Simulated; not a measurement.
# Si: a listed cell, distorted in several ways, part 2 of 2

How do energy, forces, pressure and gap of Si change under random distortions, further strains and shifts, swapped elements? Each case is one self-consistent run.

DFT PBE, scalar-relativistic, plane waves, PAW. Earlier steps stand in the parts before.

**6. Random moves and strain, cell strained**

Against the listed cell: strain xx, yy, zz, yz, xz, xy = -0.5, +0.1, +0.4, +0.2, +0.0, -0.1 %.

Input file input.yaml:

```yaml
crystal:
  lattice:
    - [-1.6192179888, 1.6312817979, 1.3274123455]
    - [1.6199045603, -1.6271359622, 1.3231498284]
    - [1.6166474632, 1.6245654366, -1.3223038326]
  atoms:
    - { symbol: Si, position: [0.0, 0.0, 0.0] }
basis:
  ecutwfc: 420
kpoints:
  mp_grid: { grid: [18, 18, 16] }
hamiltonian:
  xc: pbe
scf:
  occupations: { method: gaussian, width: 0.1 }
output:
  forces: true
  stress: true
  eigenvalues: true
```

What it wrote:

```text
Warning: RAYON_NUM_THREADS=1 ignored (pool sized by the plan → 1); use --threads N
Engine: dft, aarch64-unknown-linux-gnu
Pseudopotentials: kind: paw
Pseudopotential: Si, paw, valence charge 4, recommended cutoff 420 eV (normal), Si.paw
Functional definition: PBE
  parameter kappa = 0.804
  parameter beta = 0.06672455060314922
  exchange = pbe_x(kappa = kappa, mu = beta*pi^2/3)
  correlation = pbe_c(beta = beta)
Crystal: 1 atoms, lattice volume = 13.965 Å³
Basis set: ecut = 420 eV, 273 PW (Γ), exchange–correlation on 36×36×36 points (8 copies of the dense FFT grid, shifted against one another)
Bands: 6, of which v1, the nominal top of the filled ones, is band 2 counted from 1 (1 counted from 0)
Symmetry: 2 space group operations
Space group: P-1 (ITA 2), of the structure as read, at distance tolerance 2.4e-5 Å
k-points: 2596 of 5184
Non-local potential: Si, projectors of the file, l = 0: 2, l = 1: 2, l = 2: 2
PAW form: soft (Blöchl's): semilocal exchange-correlation on the pseudo side does not see the compensation charge
PAW one-centre angular grid: Si, 110 points (default); XC on 64 Gauss nodes
Initial density: superposition of atomic densities (neutral atoms: chi_scale 0, normalization atom), corrected by the library's trained network
Initial wavefunctions: pseudopotential atomic-orbital guess
Functional: x = pbe(κ = 0.804, μ = 0.2195149727645171), c = pbe(β = 0.06672455060314922)
SCF iter   1: F=—  HF=-635.324101 eV  |F-HF|=—  |Δ(HF+E_count)|=         —  Δρ=1.55e-3  dr2=1.65e-4  ethr=1.77e-3  ⟨swp⟩=5.0  Hψ=146011  notcnv=0
preconditioner: auto → none  [metal: Δε(μ)=0.001 eV  Ē_g=14.077 eV  σ=0.100 eV  W_gap=0.00  n_scr=0 (ndim 8)  ℏωp=19.9 eV  f_vac=0.000  D(μ)=0.41/eV (n_scr^D=0)]
SCF iter   2: F=—  HF=-635.324191 eV  |F-HF|=—  |Δ(HF+E_count)|=   8.93e-5  Δρ=7.93e-4  dr2=4.22e-5  ethr=4.12e-6  ⟨swp⟩=1.9  Hψ=38744  notcnv=0
SCF iter   3: F=—  HF=-635.324227 eV  |F-HF|=—  |Δ(HF+E_count)|=   3.62e-5  Δρ=7.13e-5  dr2=6.43e-7  ethr=1.06e-6  ⟨swp⟩=2.0  Hψ=20205  notcnv=0
iter 4 did not close the SCF: its close was put off for the readings that it lacked (scf_convergence_deferred on its scf_iter line)
SCF iter   4: F=-635.324226 eV  HF=-635.324226 eV  |F-HF|=1.09e-8  |Δ(HF+E_count)|=   2.45e-7  Δρ=2.60e-5  dr2=6.54e-8  ethr=1.61e-8  ⟨swp⟩=1.0  Hψ=15021  notcnv=0
iter 5 did not close the SCF: its close was put off for the readings that it lacked (scf_convergence_deferred on its scf_iter line)
SCF iter   5: F=-635.324226 eV  HF=-635.324226 eV  |F-HF|=3.81e-10  |Δ(HF+E_count)|=   5.47e-9  Δρ=2.70e-6  dr2=8.81e-10  ethr=1.63e-9  ⟨swp⟩=2.0  Hψ=20241  notcnv=0
SCF iter   6: F=-635.324226 eV  HF=-635.324226 eV  |F-HF|=1.25e-11  |Δ(HF+E_count)|=  3.18e-10  Δρ=5.22e-7  dr2=3.17e-11  ethr=2.20e-11  ⟨swp⟩=1.4  Hψ=44701  notcnv=0
SCF 1 converged in 6 iterations: F = -635.324226 eV  dr2 = 3.17e-11
SCF converged after 6 iterations
Free energy (F): -635.324226 eV
Harris-Foulkes:  -635.324226 eV  (|F-HF|=1.25e-11)
Internal energy: -635.322196 eV  (E = F + TS)
E sigma→0 (E₀):  -635.323211 eV
Entropy (-TS):   -0.002030 eV (-2.030 meV/atom)
Fermi energy:    11.131387 eV
--- Per-component energies (eV) ---
  E_band       = 21.392367
  E_kinetic    = 41.892096
  E_local      = 3.470189  (includes V_loc(G=0)·N_el)
  E_nonlocal   = 25.378258
  E_hartree    = 0.460858
  E_xc         = -56.355547
  E_vxc        = -48.292187  (∫ρ·V_xc dr)
  E_paw        = -512.233270  (= ΣΔE_a)
  E_vpaw       = -1.977715  (= ΣTr[D̂ρ^β])
  E_aug_tail   = 0.000007  (compensation charges beyond the density's cutoff)
  E_ewald      = -137.934786
  E_smearing   = -0.002030  (= −TS)
  E_closure    = -0.000000  (closes the sum)
  Σ components = -635.324226   (vs F -635.324226, Δ=0.00e0)
--- Forces (eV/Å), atoms counted from 1 ---
  atom   1  Si     0.00000000     0.00000000     0.00000000
  max |Σ_I F_I| component: 0.00e0 eV/Å
--- Stress (GPa, compression-positive) ---
        4.127276      -0.388864       0.085121
       -0.388864       3.627111       0.144198
        0.085121       0.144198       3.133832
  P = ⅓ Tr σ = 3.6294 GPa (36.294 kbar)
--- Band table (eV; the first three rows and the last of 2596) ---
  k-point 0: bands = ["-3.5812", "20.8179", "21.3943", "21.4717", "24.2572", "25.0477"]
  k-point 1: bands = ["-3.4736", "18.8487", "21.4596", "22.5825", "24.2309", "24.7386"]
  k-point 2: bands = ["-3.1513", "16.3327", "21.6444", "23.1006", "23.1715", "25.4123"]
  k-point 2595: bands = ["8.7399", "8.8860", "9.8048", "12.3561", "15.2016", "17.6086"]
```

Wall time 18 s (1 thread of an Arm CPU, shared host); peak memory 0.58 GiB.

**7. A distortion of lower symmetry**

Against the listed cell: strain xx, yy, zz, yz, xz, xy = -7.6, -0.8, -2.4, -2.9, +0.0, +0.0 %.

Input file input.yaml:

```yaml
crystal:
  lattice:
    - [-1.5030253581, 1.5752297228, 1.2414279224]
    - [1.5030253581, -1.6517560409, 1.3357239118]
    - [1.5030253581, 1.6517560409, -1.3357239118]
  atoms:
    - { symbol: Si, position: [0.0, 0.0, 0.0] }
basis:
  ecutwfc: 420
kpoints:
  mp_grid: { grid: [18, 18, 18] }
hamiltonian:
  xc: pbe
scf:
  occupations: { method: gaussian, width: 0.1 }
output:
  forces: true
  stress: true
  eigenvalues: true
```

What it wrote:

```text
Warning: RAYON_NUM_THREADS=1 ignored (pool sized by the plan → 1); use --threads N
[... 8 set-up lines as earlier in the session ...]
Crystal: 1 atoms, lattice volume = 12.489 Å³
Basis set: ecut = 420 eV, 243 PW (Γ), exchange–correlation on 36×36×36 points (8 copies of the dense FFT grid, shifted against one another)
Bands: 6, of which v1, the nominal top of the filled ones, is band 2 counted from 1 (1 counted from 0)
[... 1 set-up line as earlier in the session ...]
Space group: C2/m (ITA 12), of the structure as read, at distance tolerance 2.3e-5 Å
k-points: 1550 of 5832
[... 6 set-up lines as earlier in the session ...]
SCF iter   1: F=—  HF=-635.211176 eV  |F-HF|=—  |Δ(HF+E_count)|=         —  Δρ=2.55e-3  dr2=5.25e-4  ethr=1.77e-3  ⟨swp⟩=5.0  Hψ=87270  notcnv=0
preconditioner: auto → none  [metal: Δε(μ)=0.008 eV  Ē_g=15.119 eV  σ=0.100 eV  W_gap=0.04  n_scr=0 (ndim 8)  ℏωp=21.0 eV  f_vac=0.000  D(μ)=0.35/eV (n_scr^D=0)]
SCF iter   2: F=—  HF=-635.211218 eV  |F-HF|=—  |Δ(HF+E_count)|=   4.10e-5  Δρ=1.23e-3  dr2=1.13e-4  ethr=1.31e-5  ⟨swp⟩=1.4  Hψ=22365  notcnv=0
SCF iter   3: F=—  HF=-635.211241 eV  |F-HF|=—  |Δ(HF+E_count)|=   2.38e-5  Δρ=6.25e-5  dr2=2.78e-7  ethr=2.83e-6  ⟨swp⟩=2.0  Hψ=11939  notcnv=0
SCF iter   4: F=—  HF=-635.211239 eV  |F-HF|=—  |Δ(HF+E_count)|=   2.84e-6  Δρ=1.46e-5  dr2=8.95e-9  ethr=6.96e-9  ⟨swp⟩=2.0  Hψ=12021  notcnv=0
iter 5 did not close the SCF: its close was put off for the readings that it lacked (scf_convergence_deferred on its scf_iter line)
SCF iter   5: F=-635.211239 eV  HF=-635.211239 eV  |F-HF|=2.23e-11  |Δ(HF+E_count)|=   1.20e-8  Δρ=1.29e-6  dr2=1.29e-10  ethr=2.24e-10  ⟨swp⟩=1.9  Hψ=11203  notcnv=0
SCF iter   6: F=-635.211239 eV  HF=-635.211239 eV  |F-HF|=5.68e-13  |Δ(HF+E_count)|=  1.64e-11  Δρ=1.65e-7  dr2=2.34e-12  ethr=3.23e-12  ⟨swp⟩=1.5  Hψ=27314  notcnv=0
SCF 1 converged in 6 iterations: F = -635.211239 eV  dr2 = 2.34e-12
SCF converged after 6 iterations
Free energy (F): -635.211239 eV
Harris-Foulkes:  -635.211239 eV  (|F-HF|=5.68e-13)
Internal energy: -635.209484 eV  (E = F + TS)
E sigma→0 (E₀):  -635.210361 eV
Entropy (-TS):   -0.001755 eV (-1.755 meV/atom)
Fermi energy:    12.826249 eV
--- Per-component energies (eV) ---
  E_band       = 26.308344
  E_kinetic    = 44.554602
  E_local      = 7.269080  (includes V_loc(G=0)·N_el)
  E_nonlocal   = 25.634722
  E_hartree    = 0.324583
  E_xc         = -57.368023
  E_vxc        = -49.642123  (∫ρ·V_xc dr)
  E_paw        = -512.437081  (= ΣΔE_a)
  E_vpaw       = -2.157110  (= ΣTr[D̂ρ^β])
  E_aug_tail   = 0.000007  (compensation charges beyond the density's cutoff)
  E_ewald      = -143.187373
  E_smearing   = -0.001755  (= −TS)
  E_closure    = -0.000000  (closes the sum)
  Σ components = -635.211239   (vs F -635.211239, Δ=0.00e0)
--- Forces (eV/Å), atoms counted from 1 ---
  atom   1  Si     0.00000000     0.00000000     0.00000000
  max |Σ_I F_I| component: 0.00e0 eV/Å
--- Stress (GPa, compression-positive) ---
       22.772639       0.000000       0.000000
        0.000000      16.550099       1.973063
        0.000000       1.973063      17.329607
  P = ⅓ Tr σ = 18.8841 GPa (188.841 kbar)
--- Band table (eV; the first three rows and the last of 1550) ---
  k-point 0: bands = ["-3.0212", "22.9855", "24.4797", "24.6202", "26.1086", "27.8829"]
  k-point 1: bands = ["-2.9284", "21.4852", "24.4934", "25.1508", "26.1351", "27.7960"]
  k-point 2: bands = ["-2.6505", "19.1331", "24.4035", "25.4668", "25.7673", "27.8620"]
  k-point 1549: bands = ["9.4542", "11.3606", "11.6069", "14.0176", "16.9798", "19.6169"]
```

Run time: 11 s. Hardware: 1 thread of an Arm CPU, shared host; peak memory 0.43 GiB.

**8. One element swapped, cell strained: Si → Ge, first probe**

What differs from the listed cell: Ge takes all sites of Si, and lengths are scaled by 1.049 as a first guess of the size; strain xx, yy, zz, yz, xz, xy = +1.4, +1.4, +7.4, +0.0, +0.0, +0.0 %.

Input file input.yaml:

```yaml
crystal:
  lattice:
    - [-1.7295887398, 1.7295887398, 1.4867289513]
    - [1.7295887398, -1.7295887398, 1.4867289513]
    - [1.7295887398, 1.7295887398, -1.4867289513]
  atoms:
    - { symbol: Ge, position: [0.0, 0.0, 0.0] }
basis:
  ecutwfc: 420
kpoints:
  mp_grid: { grid: [8, 8, 8] }
hamiltonian:
  xc: pbe
scf:
  occupations: { method: gaussian, width: 0.1 }
output:
  forces: true
  stress: true
  eigenvalues: true
```

What it wrote:

```text
Warning: RAYON_NUM_THREADS=1 ignored (pool sized by the plan → 1); use --threads N
[... 2 set-up lines as earlier in the session ...]
Pseudopotential: Ge, paw, valence charge 14, recommended cutoff 420 eV (normal), Ge.paw
[... 5 set-up lines as earlier in the session ...]
Crystal: 1 atoms, lattice volume = 17.790 Å³
Basis set: ecut = 420 eV, 349 PW (Γ), exchange–correlation on 40×40×40 points (8 copies of the dense FFT grid, shifted against one another)
Bands: 11, of which v1, the nominal top of the filled ones, is band 7 counted from 1 (6 counted from 0)
Symmetry: 16 space group operations
Space group: I4/mmm (ITA 139), of the structure as read, at distance tolerance 2.6e-5 Å
k-points: 59 of 512
Non-local potential: Ge, projectors of the file, l = 0: 2, l = 1: 2, l = 2: 3, l = 3: 1
[... 1 set-up line as earlier in the session ...]
PAW one-centre angular grid: Ge, 590 points (default); XC on 64 Gauss nodes
[... 3 set-up lines as earlier in the session ...]
SCF iter   1: F=—  HF=-4294.648362 eV  |F-HF|=—  |Δ(HF+E_count)|=         —  Δρ=9.52e-4  dr2=4.96e-5  ethr=1.77e-3  ⟨swp⟩=5.0  Hψ=3538  notcnv=0
preconditioner: auto → none  [insulator: Δε(μ)=0.156 eV  Ē_g=27.455 eV  σ=0.100 eV  W_gap=0.66  n_scr=4 (ndim 8)  ℏωp=32.9 eV  f_vac=0.000  D(μ)=0.40/eV (n_scr^D=0)  ε∞_Penn≈2.4]
SCF iter   2: F=—  HF=-4294.648303 eV  |F-HF|=—  |Δ(HF+E_count)|=   5.83e-5  Δρ=4.38e-4  dr2=1.39e-5  ethr=3.54e-7  ⟨swp⟩=2.9  Hψ=1603  notcnv=0
SCF iter   3: F=—  HF=-4294.648327 eV  |F-HF|=—  |Δ(HF+E_count)|=   2.39e-5  Δρ=1.80e-4  dr2=2.03e-6  ethr=9.93e-8  ⟨swp⟩=2.0  Hψ=1044  notcnv=0
SCF iter   4: F=—  HF=-4294.648327 eV  |F-HF|=—  |Δ(HF+E_count)|=   5.61e-7  Δρ=4.28e-5  dr2=2.21e-7  ethr=1.45e-8  ⟨swp⟩=2.0  Hψ=1013  notcnv=0
iter 5 did not close the SCF: its close was put off for the readings that it lacked (scf_convergence_deferred on its scf_iter line)
SCF iter   5: F=-4294.648326 eV  HF=-4294.648326 eV  |F-HF|=1.95e-8  |Δ(HF+E_count)|=   1.29e-7  Δρ=7.75e-6  dr2=6.91e-9  ethr=1.58e-9  ⟨swp⟩=2.0  Hψ=1044  notcnv=0
SCF iter   6: F=-4294.648326 eV  HF=-4294.648326 eV  |F-HF|=1.83e-9  |Δ(HF+E_count)|=   7.38e-9  Δρ=2.53e-6  dr2=7.82e-10  ethr=4.94e-11  ⟨swp⟩=1.6  Hψ=2127  notcnv=0
SCF 1 converged in 6 iterations: F = -4294.648326 eV  dr2 = 7.82e-10
SCF converged after 6 iterations
Free energy (F): -4294.648326 eV
Harris-Foulkes:  -4294.648326 eV  (|F-HF|=1.83e-9)
Internal energy: -4294.646308 eV  (E = F + TS)
E sigma→0 (E₀):  -4294.647317 eV
Entropy (-TS):   -0.002018 eV (-2.018 meV/atom)
Fermi energy:    12.052724 eV
--- Per-component energies (eV) ---
  E_band       = -101.218293
  E_kinetic    = 111.052998
  E_local      = -2080.996488  (includes V_loc(G=0)·N_el)
  E_nonlocal   = 415.454892
  E_hartree    = 912.491691
  E_xc         = -76.049291
  E_vxc        = -65.136674  (∫ρ·V_xc dr)
  E_paw        = -2016.443965  (= ΣΔE_a)
  E_vpaw       = -306.578390  (= ΣTr[D̂ρ^β])
  E_aug_tail   = 0.000316  (compensation charges beyond the density's cutoff)
  E_ewald      = -1560.156463
  E_smearing   = -0.002018  (= −TS)
  E_closure    = 0.000000  (closes the sum)
  Σ components = -4294.648326   (vs F -4294.648326, Δ=0.00e0)
--- Forces (eV/Å), atoms counted from 1 ---
  atom   1  Ge     0.00000000    -0.00000000     0.00000000
  max |Σ_I F_I| component: 6.16e-33 eV/Å
--- Stress (GPa, compression-positive) ---
        7.956316       0.000000       0.000000
        0.000000       7.956316       0.000000
        0.000000       0.000000       1.567767
  P = ⅓ Tr σ = 5.8268 GPa (58.268 kbar)
--- Band table (eV; the first three rows and the last of 59) ---
  k-point 0: bands = ["-12.7889", "-12.7535", "-12.7535", "-12.7199", "-12.6493", "-1.6708", "20.9865", "20.9865", "22.8606", "24.9450", "27.1134"]
  k-point 1: bands = ["-12.7786", "-12.7569", "-12.7344", "-12.7253", "-12.6535", "-1.2815", "17.4844", "21.1165", "21.7739", "26.2837", "26.3888"]
  k-point 2: bands = ["-12.7651", "-12.7607", "-12.7325", "-12.6881", "-12.6636", "-0.1165", "12.7507", "20.1103", "21.3058", "25.1250", "25.7308"]
  k-point 58: bands = ["-12.8227", "-12.7823", "-12.6341", "-12.6341", "-12.6064", "9.0020", "10.3674", "10.3674", "14.2473", "15.5305", "18.2576"]
```

Run time: 0.96 s. Hardware: 1 thread of an Arm CPU, shared host; peak memory 0.25 GiB.

**9. Substitution of an element, cell strained: Si → Ge**

Changes to input.yaml since step 8:

```diff
@@ -10,3 +10,3 @@
 kpoints:
-  mp_grid: { grid: [8, 8, 8] }
+  mp_grid: { grid: [18, 18, 18] }
 hamiltonian:
@@ -19 +19,2 @@
   eigenvalues: true
+  populations: true
```

What it wrote:

```text
Warning: RAYON_NUM_THREADS=1 ignored (pool sized by the plan → 1); use --threads N
[... 8 set-up lines as earlier in the session ...]
Crystal: 1 atoms, lattice volume = 17.790 Å³
Basis set: ecut = 420 eV, 349 PW (Γ), exchange–correlation on 40×40×40 points (8 copies of the dense FFT grid, shifted against one another)
Bands: 11, of which v1, the nominal top of the filled ones, is band 7 counted from 1 (6 counted from 0)
[... 2 set-up lines as earlier in the session ...]
k-points: 480 of 5832
[... 6 set-up lines as earlier in the session ...]
SCF iter   1: F=—  HF=-4294.629959 eV  |F-HF|=—  |Δ(HF+E_count)|=         —  Δρ=7.30e-4  dr2=1.86e-5  ethr=1.77e-3  ⟨swp⟩=5.0  Hψ=28765  notcnv=0
preconditioner: auto → none  [metal: Δε(μ)=0.014 eV  Ē_g=27.457 eV  σ=0.100 eV  W_gap=0.08  n_scr=4 (ndim 8)  ℏωp=32.9 eV  f_vac=0.000  D(μ)=0.62/eV (n_scr^D=0)  sad-step TF]
SCF iter   2: F=—  HF=-4294.629897 eV  |F-HF|=—  |Δ(HF+E_count)|=   6.15e-5  Δρ=4.05e-4  dr2=6.59e-6  ethr=1.33e-7  ⟨swp⟩=2.1  Hψ=12554  notcnv=0
SCF iter   3: F=—  HF=-4294.629921 eV  |F-HF|=—  |Δ(HF+E_count)|=   2.35e-5  Δρ=1.83e-4  dr2=1.16e-6  ethr=4.71e-8  ⟨swp⟩=2.0  Hψ=8525  notcnv=0
SCF iter   4: F=—  HF=-4294.629927 eV  |F-HF|=—  |Δ(HF+E_count)|=   6.33e-6  Δρ=2.79e-5  dr2=1.05e-7  ethr=8.26e-9  ⟨swp⟩=2.0  Hψ=6134  notcnv=0
iter 5 did not close the SCF: its close was put off for the readings that it lacked (scf_convergence_deferred on its scf_iter line)
SCF iter   5: F=-4294.629927 eV  HF=-4294.629927 eV  |F-HF|=2.10e-10  |Δ(HF+E_count)|=   8.61e-8  Δρ=1.60e-6  dr2=2.17e-10  ethr=7.47e-10  ⟨swp⟩=2.0  Hψ=8528  notcnv=0
SCF iter   6: F=-4294.629927 eV  HF=-4294.629927 eV  |F-HF|=1.67e-10  |Δ(HF+E_count)|=  4.18e-10  Δρ=8.83e-7  dr2=1.01e-10  ethr=1.55e-12  ⟨swp⟩=1.5  Hψ=16979  notcnv=0
SCF 1 converged in 6 iterations: F = -4294.629927 eV  dr2 = 1.01e-10
SCF converged after 6 iterations
Free energy (F): -4294.629927 eV
Harris-Foulkes:  -4294.629927 eV  (|F-HF|=1.67e-10)
Internal energy: -4294.626818 eV  (E = F + TS)
E sigma→0 (E₀):  -4294.628373 eV
Entropy (-TS):   -0.003108 eV (-3.108 meV/atom)
Fermi energy:    12.019479 eV
--- Per-component energies (eV) ---
  E_band       = -101.075812
  E_kinetic    = 111.120971
  E_local      = -2081.115324  (includes V_loc(G=0)·N_el)
  E_nonlocal   = 415.407411
  E_hartree    = 912.567180
  E_xc         = -76.080687
  E_vxc        = -65.173371  (∫ρ·V_xc dr)
  E_paw        = -2016.370222  (= ΣΔE_a)
  E_vpaw       = -306.450776  (= ΣTr[D̂ρ^β])
  E_aug_tail   = 0.000316  (compensation charges beyond the density's cutoff)
  E_ewald      = -1560.156463
  E_smearing   = -0.003108  (= −TS)
  E_closure    = 0.000000  (closes the sum)
  Σ components = -4294.629927   (vs F -4294.629927, Δ=0.00e0)
--- Forces (eV/Å), atoms counted from 1 ---
  atom   1  Ge     0.00000000    -0.00000000     0.00000000
  max |Σ_I F_I| component: 1.08e-32 eV/Å
--- Stress (GPa, compression-positive) ---
        6.363783       0.000000       0.000000
        0.000000       6.363783       0.000000
        0.000000      -0.000000       6.562159
  P = ⅓ Tr σ = 6.4299 GPa (64.299 kbar)
--- Band table (eV; the first three rows and the last of 480) ---
  k-point 0: bands = ["-12.7794", "-12.7414", "-12.7414", "-12.7069", "-12.6399", "-1.6682", "20.9891", "20.9891", "22.8662", "24.9464", "27.1170"]
  k-point 1: bands = ["-12.7772", "-12.7421", "-12.7375", "-12.7080", "-12.6408", "-1.5913", "19.9808", "21.0178", "22.6011", "25.4705", "26.9709"]
  k-point 2: bands = ["-12.7711", "-12.7441", "-12.7262", "-12.7112", "-12.6433", "-1.3606", "18.0170", "21.0949", "21.9650", "26.1462", "26.5293"]
  k-point 479: bands = ["-12.8098", "-12.7730", "-12.6219", "-12.6219", "-12.5968", "9.0074", "10.3692", "10.3692", "14.2498", "15.5301", "18.2609"]
--- Löwdin populations: 1 site ---
  site symbol       q [e]
     0     Ge     13.9638
  spilling = 0.002583 (of n_electrons = 14.000000)
```

Run time: 7.5 s. Hardware: 1 thread of an Arm CPU, shared host; peak memory 0.35 GiB.

Per atom:

```tsv
atom	Löwdin electrons
Ge1	13.96
```

**10. Results**

The summary covers parts 1 to 2.

| step | case | energy (meV/atom) | pressure (GPa) | largest force (eV/Å) | gap on the mesh (eV) |
| --- | --- | --- | --- | --- | --- |
| 2 | a random distortion, cell strained | +0.0 | 0.3 | 0.00 | 0.00 |
| 3 | a distortion of lower symmetry | +40.5* | -7.3 | 0.00 | 0.00 |
| 4 | a distortion of lower symmetry | +49.5* | 12.2 | 0.00 | 0.00 |
| 5 | a distortion of lower symmetry | +6.6 | 0.2 | 0.00 | 0.00 |
| 6 | random moves and strain, cell strained | +4.6 | 3.6 | 0.00 | 0.00 |
| 7 | a distortion of lower symmetry | +117.5* | 18.9 | 0.00 | 0.00 |
| 9 | substitution of an element, cell strained: Si → Ge | n/a | 6.4 | 0.00 | 0.00 |

Energies are counted from step 2, with the smearing taken to zero; a star marks another k mesh, which can shift energies by itself, so starred rows don't rank against the others. Other atoms or functionals have another zero of energy (n/a). A gap of 0.00 means none on the mesh at this level.

In words: With one atom in the cell, moving it shifts the whole crystal, so no force arises from that. The distorted cells of the listed formula and level show no gap on the mesh.
